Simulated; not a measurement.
# CrRu: magnetism under pressure and tension, part 3 of 4

The runs shown use PAW.

DFT LDA; a Materials Project cell. Earlier steps stand in the parts before.

## Step 11: Volume scaled by 0.82, no spin polarisation, PAW

Contents of input.yaml:

```yaml
crystal:
  lattice:
    - [2.4932415684, 0.0, 0.0]
    - [-1.2466207842, 2.159210536, 0.0]
    - [0.0, 0.0, 3.9480196085]
  atoms:
    - { symbol: Cr, position: [0.6666666667, 0.3333333333, 0.0] }
    - { symbol: Ru, position: [0.3333333333, 0.6666666667, 0.5] }
kpoints:
  mp_grid: { grid: [12, 12, 7] }
scf:
  occupations: { method: fermi_dirac, width: 0.1 }
  lower_state_search: "off"
hamiltonian:
  xc: lda
  pseudopotentials: { kind: paw }
output:
  forces: true
  stress: true
  eigenvalues: true
```

On the command line:

```bash
dft run input.yaml --threads 1 --pin off --max-ram 3072MiB --backend cpu --events-out ev --progress --plain --runs-dir out
```

Output, cut to the lines that bear on the results:

```text
[...]
Pseudopotentials: kind: paw
Pseudopotential: Cr, paw, valence charge 14, recommended cutoff 420 eV (normal)
Pseudopotential: Ru, paw, valence charge 16, recommended cutoff 420 eV (normal)
Functional definition: SPW92
[...]
Crystal: 2 atoms, lattice volume = 21.254 Å³
Basis set: ecut = 420 eV, 403 PW (Γ)
Bands: 19, of which v1, the nominal top of the filled ones, is band 15 counted from 1 (14 counted from 0)
[...]
--- Stress (GPa, compression-positive) ---
       60.049939       0.000000       0.000000
        0.000000      60.049939       0.000000
        0.000000       0.000000      56.551211
  P = ⅓ Tr σ = 58.8837 GPa (588.837 kbar)
--- Band table (eV; the first three rows and the last of 76) ---
  k-point 0: bands = ["-47.1542", "-44.9514", "-17.9245", "-16.4317", "-16.4317", "-16.0992", "-16.0992", "-16.0683", "17.3127", "19.1853", "22.9856", "22.9856", "24.4765", "25.3184", "25.3184", "25.5041", "25.5041", "27.6325", "28.1843"]
[...]
```

Run time: 3.1 s. Hardware: 1 thread of Arm Neoverse V1, shared host; peak memory 0.31 GiB.

In short: pressure 58.88 GPa; no gap.

## Step 12: Volume scaled by 0.82, start moments a quarter as large, PAW

input.yaml, as its differences from that of step 11:

```diff
@@ -6,4 +6,6 @@
   atoms:
-    - { symbol: Cr, position: [0.6666666667, 0.3333333333, 0.0] }
-    - { symbol: Ru, position: [0.3333333333, 0.6666666667, 0.5] }
+    - { symbol: Cr, position: [0.6666666667, 0.3333333333, 0.0], spin: 0.75 }
+    - { symbol: Ru, position: [0.3333333333, 0.6666666667, 0.5], spin: 0.375 }
+magnetization:
+  spin_polarized: true
 kpoints:
@@ -20 +22,5 @@
   eigenvalues: true
+  write_density: true
+  write_potential: true
+  elf: true
+  volumetric_format: npy
```

On the command line:

```bash
dft run input.yaml --threads 1 --pin off --max-ram 3072MiB --backend cpu --events-out ev --progress --plain --runs-dir out
```

Output, cut to the lines that bear on the results:

```text
[...]
[... 4 set-up lines as earlier in the session ...]
[...]
Crystal: 2 atoms, lattice volume = 21.254 Å³
Basis set: ecut = 420 eV, 403 PW (Γ)
Bands: 20, of which v1, the nominal top of the filled ones, is band 15 counted from 1 (14 counted from 0)
[... 2 set-up lines as earlier in the session ...]
[...]
WARN: the starting moments were not kept: the SCF closed with an absolute magnetisation of 2.3e-6 μB, where they sum to 1.125 μB in size (2 sites). That is at most 0.1 of that sum. Measured as dr2_m measures the in/out step, that magnetisation stands 1.9e-12 eV from none, at or under the [...]
Free energy (F): -9080.623795 eV
[...]
E sigma→0 (E₀):  -9080.593747 eV
Entropy (-TS):   -0.060096 eV (-30.048 meV/atom)
Fermi energy:    25.754594 eV
[...]
--- Forces (eV/Å), atoms counted from 1 ---
  atom   1  Cr     0.00000000    -0.00000000     0.00000000
  atom   2  Ru    -0.00000000    -0.00000000     0.00000000
[...]
--- Stress (GPa, compression-positive) ---
       60.051095       0.000000       0.000000
        0.000000      60.051095       0.000000
        0.000000       0.000000      56.553947
  P = ⅓ Tr σ = 58.8854 GPa (588.854 kbar)
--- Band table (eV; the first three rows and the last of 152) ---
[... band rows left out ...]
[...]
```

Run time: 17 s. Hardware: 1 thread of Arm Neoverse V1, shared host; peak memory 0.34 GiB.

Result: total moment 0.00 μB; site moments Cr1 0.00, Ru2 0.00 μB; pressure 58.89 GPa; no gap.

Density in a lattice plane of the grid's cell (edges 2.49 and 3.95 Å, at 0.333 of the third edge), which holds Cr.

Ten even steps from '0' (0.35 e/Å³) to '9' (21.28 e/Å³):
```
0000000135786420
0000000013443210
0000000001111000
0000000000000000
0000000000000000
0000000000000000
0000000000000000
0000000000000000
0001000000000000
0011100000000000
0001000000000000
0000000000000000
0000000000000000
0000000000000000
0000000000000000
0000000000000000
0000000001111000
0000000013443210
0000000135786420
0000000247997521
```
Columns run along the first of these edges and rows up along the second, over one cell in 16 and 20 even steps from the bottom left corner. Atoms in the plane (fractional): Cr at (0.67, 0.00).

ELF in the same plane.

Ten even steps from ' ' (0.17) to '@' (0.94):
```
    ....    ::++##@@@@@@@@%%**--
    ....      --++##%%%%%%**==..
  ....::..      ::==++++==--..  
  ..::::....        ....        
..............                ..
................................
..................::::::::::....
::::----::::........::::::......
::--====----::........::........
--========--::..................
::--====----::........::........
::::----::::........::::::......
..................::::::::::....
................................
..............                ..
  ..::::....        ....        
  ....::..      ::==++++==--..  
    ....      --++##%%%%%%**==..
    ....    ::++##@@@@@@@@%%**--
            ::++%%@@@@@@@@%%**--
```
Columns run along the first of these edges and rows up along the second, over one cell in 16 and 20 even steps from the bottom left corner. Atoms in the plane (fractional): Cr at (0.67, 0.00).

Both are smooth fields of the valence electrons: close to the nuclei they are not physical.

## Step 13: Volume scaled by 0.88, PAW

Contents of input.yaml:

```yaml
crystal:
  lattice:
    - [2.5526266494, 0.0, 0.0]
    - [-1.2763133247, 2.2106395247, 0.0]
    - [0.0, 0.0, 4.0420552074]
  atoms:
    - { symbol: Cr, position: [0.6666666667, 0.3333333333, 0.0], spin: 3.0 }
    - { symbol: Ru, position: [0.3333333333, 0.6666666667, 0.5], spin: 1.5 }
magnetization:
  spin_polarized: true
kpoints:
  mp_grid: { grid: [12, 12, 7] }
scf:
  occupations: { method: fermi_dirac, width: 0.1 }
  lower_state_search: "off"
hamiltonian:
  xc: lda
  pseudopotentials: { kind: paw }
output:
  forces: true
  stress: true
  eigenvalues: true
  populations: true
```

On the command line:

```bash
dft run input.yaml --threads 1 --pin off --max-ram 3072MiB --backend cpu --events-out ev --progress --plain --runs-dir out
```

Output, cut to the lines that bear on the results:

```text
[...]
[... 4 set-up lines as earlier in the session ...]
[...]
Crystal: 2 atoms, lattice volume = 22.809 Å³
Basis set: ecut = 420 eV, 439 PW (Γ)
Bands: 22, of which v1, the nominal top of the filled ones, is band 15 counted from 1 (14 counted from 0)
[... 2 set-up lines as earlier in the session ...]
[...]
WARN: the starting moments were not kept: the SCF closed with an absolute magnetisation of 3.1e-6 μB, where they sum to 4.5 μB in size (2 sites). That is at most 0.1 of that sum. Measured as dr2_m measures the in/out step, that magnetisation stands 5.8e-12 eV from none, at or under the [...]
--- Forces (eV/Å), atoms counted from 1 ---
  atom   1  Cr     0.00000000    -0.00000000     0.00000000
  atom   2  Ru    -0.00000000    -0.00000000     0.00000000
[...]
--- Stress (GPa, compression-positive) ---
       25.358296       0.000000       0.000000
        0.000000      25.358296       0.000000
        0.000000       0.000000      22.332727
  P = ⅓ Tr σ = 24.3498 GPa (243.498 kbar)
--- Band table (eV; the first three rows and the last of 152) ---
[... band rows left out ...]
[...]
--- Löwdin populations: 2 sites ---
  site symbol       q [e]    m [muB]
     0     Cr     13.8907    -0.0000
     1     Ru     15.9631     0.0000
  spilling = 0.004873 (of n_electrons = 30.000000)
```

Wall time 19 s (1 thread of Arm Neoverse V1, shared host); peak memory 0.35 GiB.

Read from it: total moment 0.00 μB; site moments Cr1 0.00, Ru2 0.00 μB; pressure 24.35 GPa; no gap.

## Step 14: Volume scaled by 0.88, no spin polarisation, PAW

Contents of input.yaml:

```yaml
crystal:
  lattice:
    - [2.5526266494, 0.0, 0.0]
    - [-1.2763133247, 2.2106395247, 0.0]
    - [0.0, 0.0, 4.0420552074]
  atoms:
    - { symbol: Cr, position: [0.6666666667, 0.3333333333, 0.0] }
    - { symbol: Ru, position: [0.3333333333, 0.6666666667, 0.5] }
kpoints:
  mp_grid: { grid: [12, 12, 7] }
scf:
  occupations: { method: fermi_dirac, width: 0.1 }
  lower_state_search: "off"
hamiltonian:
  xc: lda
  pseudopotentials: { kind: paw }
output:
  forces: true
  stress: true
  eigenvalues: true
```

On the command line:

```bash
dft run input.yaml --threads 1 --pin off --max-ram 3072MiB --backend cpu --events-out ev --progress --plain --runs-dir out
```

Output, cut to the lines that bear on the results:

```text
[...]
[... 4 set-up lines as earlier in the session ...]
[...]
Crystal: 2 atoms, lattice volume = 22.809 Å³
Basis set: ecut = 420 eV, 439 PW (Γ)
Bands: 19, of which v1, the nominal top of the filled ones, is band 15 counted from 1 (14 counted from 0)
[...]
--- Stress (GPa, compression-positive) ---
       25.358027      -0.000000       0.000000
        0.000000      25.358027       0.000000
        0.000000       0.000000      22.332780
  P = ⅓ Tr σ = 24.3496 GPa (243.496 kbar)
--- Band table (eV; the first three rows and the last of 76) ---
  k-point 0: bands = ["-49.0425", "-47.0243", "-19.6907", "-18.4872", "-18.4872", "-18.2520", "-18.2520", "-18.2126", "15.5441", "17.6526", "21.2182", "21.2182", "22.5788", "23.3281", "23.3281", "23.5120", "23.5120", "25.3455", "25.9308"]
[...]
```

Wall time 3.8 s (1 thread of Arm Neoverse V1, shared host); peak memory 0.32 GiB.

Result: pressure 24.35 GPa; no gap.

## Step 15: Volume scaled by 0.94, PAW

Contents of input.yaml:

```yaml
crystal:
  lattice:
    - [2.609370167, 0.0, 0.0]
    - [-1.3046850835, 2.2597808525, 0.0]
    - [0.0, 0.0, 4.1319079208]
  atoms:
    - { symbol: Cr, position: [0.6666666667, 0.3333333333, 0.0], spin: 3.0 }
    - { symbol: Ru, position: [0.3333333333, 0.6666666667, 0.5], spin: 1.5 }
magnetization:
  spin_polarized: true
kpoints:
  mp_grid: { grid: [12, 12, 7] }
scf:
  occupations: { method: fermi_dirac, width: 0.1 }
  lower_state_search: "off"
hamiltonian:
  xc: lda
  pseudopotentials: { kind: paw }
output:
  forces: true
  stress: true
  eigenvalues: true
  populations: true
```

On the command line:

```bash
dft run input.yaml --threads 1 --pin off --max-ram 3072MiB --backend cpu --events-out ev --progress --plain --runs-dir out
```

Output, cut to the lines that bear on the results:

```text
[...]
[... 4 set-up lines as earlier in the session ...]
[...]
Crystal: 2 atoms, lattice volume = 24.364 Å³
Basis set: ecut = 420 eV, 487 PW (Γ)
Bands: 22, of which v1, the nominal top of the filled ones, is band 15 counted from 1 (14 counted from 0)
[... 1 set-up line as earlier in the session ...]
Space group: P-6m2 (ITA 187), of the structure as read, at distance tolerance 2.9e-5 Å
[...]
WARN: the starting moments were not kept: the SCF closed with an absolute magnetisation of 2.8e-6 μB, where they sum to 4.5 μB in size (2 sites). That is at most 0.1 of that sum. Measured as dr2_m measures the in/out step, that magnetisation stands 4.2e-12 eV from none, at or under the [...]
--- Forces (eV/Å), atoms counted from 1 ---
  atom   1  Cr     0.00000000     0.00000000     0.00000000
  atom   2  Ru    -0.00000000    -0.00000000     0.00000000
[...]
--- Stress (GPa, compression-positive) ---
        0.902180      -0.000000       0.000000
        0.000000       0.902180       0.000000
        0.000000       0.000000      -1.949075
  P = ⅓ Tr σ = -0.0482 GPa (-0.482 kbar)
--- Band table (eV; the first three rows and the last of 152) ---
[... band rows left out ...]
[...]
--- Löwdin populations: 2 sites ---
  site symbol       q [e]    m [muB]
     0     Cr     13.8768    -0.0000
     1     Ru     15.9695     0.0000
  spilling = 0.005123 (of n_electrons = 30.000000)
```

Wall time 22 s (1 thread of Arm Neoverse V1, shared host); peak memory 0.35 GiB.

Read from it: total moment 0.00 μB; site moments Cr1 0.00, Ru2 0.00 μB; pressure -0.05 GPa; no gap.

## Step 16: Volume scaled by 0.94, no spin polarisation, PAW

Contents of input.yaml:

```yaml
crystal:
  lattice:
    - [2.609370167, 0.0, 0.0]
    - [-1.3046850835, 2.2597808525, 0.0]
    - [0.0, 0.0, 4.1319079208]
  atoms:
    - { symbol: Cr, position: [0.6666666667, 0.3333333333, 0.0] }
    - { symbol: Ru, position: [0.3333333333, 0.6666666667, 0.5] }
kpoints:
  mp_grid: { grid: [12, 12, 7] }
scf:
  occupations: { method: fermi_dirac, width: 0.1 }
  lower_state_search: "off"
hamiltonian:
  xc: lda
  pseudopotentials: { kind: paw }
output:
  forces: true
  stress: true
  eigenvalues: true
```

On the command line:

```bash
dft run input.yaml --threads 1 --pin off --max-ram 3072MiB --backend cpu --events-out ev --progress --plain --runs-dir out
```

Output, cut to the lines that bear on the results:

```text
[...]
[... 4 set-up lines as earlier in the session ...]
[...]
Crystal: 2 atoms, lattice volume = 24.364 Å³
Basis set: ecut = 420 eV, 487 PW (Γ)
Bands: 19, of which v1, the nominal top of the filled ones, is band 15 counted from 1 (14 counted from 0)
[...]
--- Stress (GPa, compression-positive) ---
        0.902499       0.000000       0.000000
        0.000000       0.902499       0.000000
        0.000000       0.000000      -1.949062
  P = ⅓ Tr σ = -0.0480 GPa (-0.480 kbar)
--- Band table (eV; the first three rows and the last of 76) ---
  k-point 0: bands = ["-50.7167", "-48.8513", "-21.2745", "-20.2987", "-20.2987", "-20.1270", "-20.1270", "-20.0845", "14.0314", "16.3089", "19.6580", "19.6580", "20.9050", "21.5765", "21.5765", "21.7570", "21.7570", "23.3754", "23.9526"]
[...]
```

Run time: 3.5 s. Hardware: 1 thread of Arm Neoverse V1, shared host; peak memory 0.32 GiB.

Read from it: pressure -0.05 GPa; no gap.

## Step 17: Volume scaled by 0.94, start moments a quarter as large, PAW

input.yaml, as its differences from that of step 16:

```diff
@@ -6,4 +6,6 @@
   atoms:
-    - { symbol: Cr, position: [0.6666666667, 0.3333333333, 0.0] }
-    - { symbol: Ru, position: [0.3333333333, 0.6666666667, 0.5] }
+    - { symbol: Cr, position: [0.6666666667, 0.3333333333, 0.0], spin: 0.75 }
+    - { symbol: Ru, position: [0.3333333333, 0.6666666667, 0.5], spin: 0.375 }
+magnetization:
+  spin_polarized: true
 kpoints:
```

On the command line:

```bash
dft run input.yaml --threads 1 --pin off --max-ram 3072MiB --backend cpu --events-out ev --progress --plain --runs-dir out
```

Output, cut to the lines that bear on the results:

```text
[...]
[... 4 set-up lines as earlier in the session ...]
[...]
Crystal: 2 atoms, lattice volume = 24.364 Å³
Basis set: ecut = 420 eV, 487 PW (Γ)
Bands: 20, of which v1, the nominal top of the filled ones, is band 15 counted from 1 (14 counted from 0)
[... 2 set-up lines as earlier in the session ...]
[...]
WARN: the starting moments were not kept: the SCF closed with an absolute magnetisation of 1.2e-6 μB, where they sum to 1.125 μB in size (2 sites). That is at most 0.1 of that sum. Measured as dr2_m measures the in/out step, that magnetisation stands 6.3e-13 eV from none, at or under the [...]
Free energy (F): -9081.129133 eV
[...]
E sigma→0 (E₀):  -9081.091172 eV
Entropy (-TS):   -0.075924 eV (-37.962 meV/atom)
Fermi energy:    21.912273 eV
[...]
--- Forces (eV/Å), atoms counted from 1 ---
  atom   1  Cr     0.00000000     0.00000000     0.00000000
  atom   2  Ru    -0.00000000     0.00000000     0.00000000
[...]
--- Stress (GPa, compression-positive) ---
        0.902127       0.000000       0.000000
        0.000000       0.902127       0.000000
        0.000000       0.000000      -1.949079
  P = ⅓ Tr σ = -0.0483 GPa (-0.483 kbar)
--- Band table (eV; the first three rows and the last of 152) ---
[... band rows left out ...]
[...]
```

Run time: 17 s. Hardware: 1 thread of Arm Neoverse V1, shared host; peak memory 0.34 GiB.

Read from it: total moment 0.00 μB; site moments Cr1 0.00, Ru2 0.00 μB; pressure -0.05 GPa; no gap.

## Step 18: Volume scaled by 1.06, PAW

Contents of input.yaml:

```yaml
crystal:
  lattice:
    - [2.7159912304, 0.0, 0.0]
    - [-1.3579956152, 2.352117402, 0.0]
    - [0.0, 0.0, 4.3007411596]
  atoms:
    - { symbol: Cr, position: [0.6666666667, 0.3333333333, 0.0], spin: 3.0 }
    - { symbol: Ru, position: [0.3333333333, 0.6666666667, 0.5], spin: 1.5 }
magnetization:
  spin_polarized: true
kpoints:
  mp_grid: { grid: [12, 12, 7] }
scf:
  occupations: { method: fermi_dirac, width: 0.1 }
  lower_state_search: "off"
hamiltonian:
  xc: lda
  pseudopotentials: { kind: paw }
output:
  forces: true
  stress: true
  eigenvalues: true
  populations: true
```

On the command line:

```bash
dft run input.yaml --threads 1 --pin off --max-ram 3072MiB --backend cpu --events-out ev --progress --plain --runs-dir out
```

Output, cut to the lines that bear on the results:

```text
[...]
[... 4 set-up lines as earlier in the session ...]
[...]
Crystal: 2 atoms, lattice volume = 27.475 Å³
Basis set: ecut = 420 eV, 537 PW (Γ)
Bands: 22, of which v1, the nominal top of the filled ones, is band 15 counted from 1 (14 counted from 0)
[... 2 set-up lines as earlier in the session ...]
[...]
WARN: the starting moments were not kept: the SCF closed with an absolute magnetisation of 5.8e-6 μB, where they sum to 4.5 μB in size (2 sites). That is at most 0.1 of that sum. Measured as dr2_m measures the in/out step, that magnetisation stands 1.7e-11 eV from none, at or under the [...]
--- Forces (eV/Å), atoms counted from 1 ---
  atom   1  Cr     0.00000000     0.00000000     0.00000000
  atom   2  Ru    -0.00000000     0.00000000     0.00000000
[...]
--- Stress (GPa, compression-positive) ---
      -28.353371       0.000000       0.000000
       -0.000000     -28.353371       0.000000
        0.000000       0.000000     -31.246794
  P = ⅓ Tr σ = -29.3178 GPa (-293.178 kbar)
--- Band table (eV; the first three rows and the last of 152) ---
[... band rows left out ...]
[...]
--- Löwdin populations: 2 sites ---
  site symbol       q [e]    m [muB]
     0     Cr     13.8540    -0.0000
     1     Ru     15.9801     0.0000
  spilling = 0.005528 (of n_electrons = 30.000000)
```

Wall time 24 s (1 thread of Arm Neoverse V1, shared host); peak memory 0.37 GiB.

Read from it: total moment 0.00 μB; site moments Cr1 0.00, Ru2 0.00 μB; pressure -29.32 GPa; no gap.

## Step 19: Volume scaled by 1.06, no spin polarisation, PAW

Contents of input.yaml:

```yaml
crystal:
  lattice:
    - [2.7159912304, 0.0, 0.0]
    - [-1.3579956152, 2.352117402, 0.0]
    - [0.0, 0.0, 4.3007411596]
  atoms:
    - { symbol: Cr, position: [0.6666666667, 0.3333333333, 0.0] }
    - { symbol: Ru, position: [0.3333333333, 0.6666666667, 0.5] }
kpoints:
  mp_grid: { grid: [12, 12, 7] }
scf:
  occupations: { method: fermi_dirac, width: 0.1 }
  lower_state_search: "off"
hamiltonian:
  xc: lda
  pseudopotentials: { kind: paw }
output:
  forces: true
  stress: true
  eigenvalues: true
  write_density: true
  write_potential: true
  elf: true
  volumetric_format: npy
```

On the command line:

```bash
dft run input.yaml --threads 1 --pin off --max-ram 3072MiB --backend cpu --events-out ev --progress --plain --runs-dir out
```

Output, cut to the lines that bear on the results:

```text
[...]
[... 4 set-up lines as earlier in the session ...]
[...]
Crystal: 2 atoms, lattice volume = 27.475 Å³
Basis set: ecut = 420 eV, 537 PW (Γ)
Bands: 19, of which v1, the nominal top of the filled ones, is band 15 counted from 1 (14 counted from 0)
[...]
--- Stress (GPa, compression-positive) ---
      -28.353195       0.000000       0.000000
       -0.000000     -28.353195       0.000000
        0.000000       0.000000     -31.246490
  P = ⅓ Tr σ = -29.3176 GPa (-293.176 kbar)
--- Band table (eV; the first three rows and the last of 76) ---
  k-point 0: bands = ["-53.5404", "-51.9155", "-23.9961", "-23.3767", "-23.3767", "-23.1878", "-23.1878", "-23.1793", "11.5824", "14.0632", "17.0322", "17.0322", "18.0914", "18.6403", "18.6403", "18.8118", "18.8118", "20.1585", "20.6484"]
[...]
```

Run time: 5.3 s. Hardware: 1 thread of Arm Neoverse V1, shared host; peak memory 0.33 GiB.

Result: pressure -29.32 GPa; no gap.

Density in a lattice plane of the grid's cell (edges 2.72 and 4.30 Å, at 0.333 of the third edge), which holds Cr.

Ten even steps from ' ' (0.24 e/Å³) to '@' (20.46 e/Å³):
```
              ..::++####**--..  
                ..::------..    
                    ......      
                                
                                
                                
                                
                                
                                
                                
                                
                                
                                
                                
                                
                                
                    ......      
                ..::------..    
              ..::++####**--..  
              ..--##@@@@%%==::  
```
Columns run along the first of these edges and rows up along the second, over one cell in 16 and 20 even steps from the bottom left corner. Atoms in the plane (fractional): Cr at (0.67, 0.00).

ELF in the same plane.

Ten even steps from '0' (0.15) to '9' (0.94):
```
0011001478999752
0011100257887530
0122100013443200
1122210000000000
1111111100000011
1111111221111221
1111111122222211
1222211112222111
2333321111221111
2344322111121111
2333321111221111
1222211112222111
1111111122222211
1111111221111221
1111111100000011
1122210000000000
0122100013443200
0011100257887530
0011001478999752
0011002589999863
```
Columns run along the first of these edges and rows up along the second, over one cell in 16 and 20 even steps from the bottom left corner. Atoms in the plane (fractional): Cr at (0.67, 0.00).

Both are smooth fields of the valence electrons: close to the nuclei they are not physical.

[end of part 3 of 4]
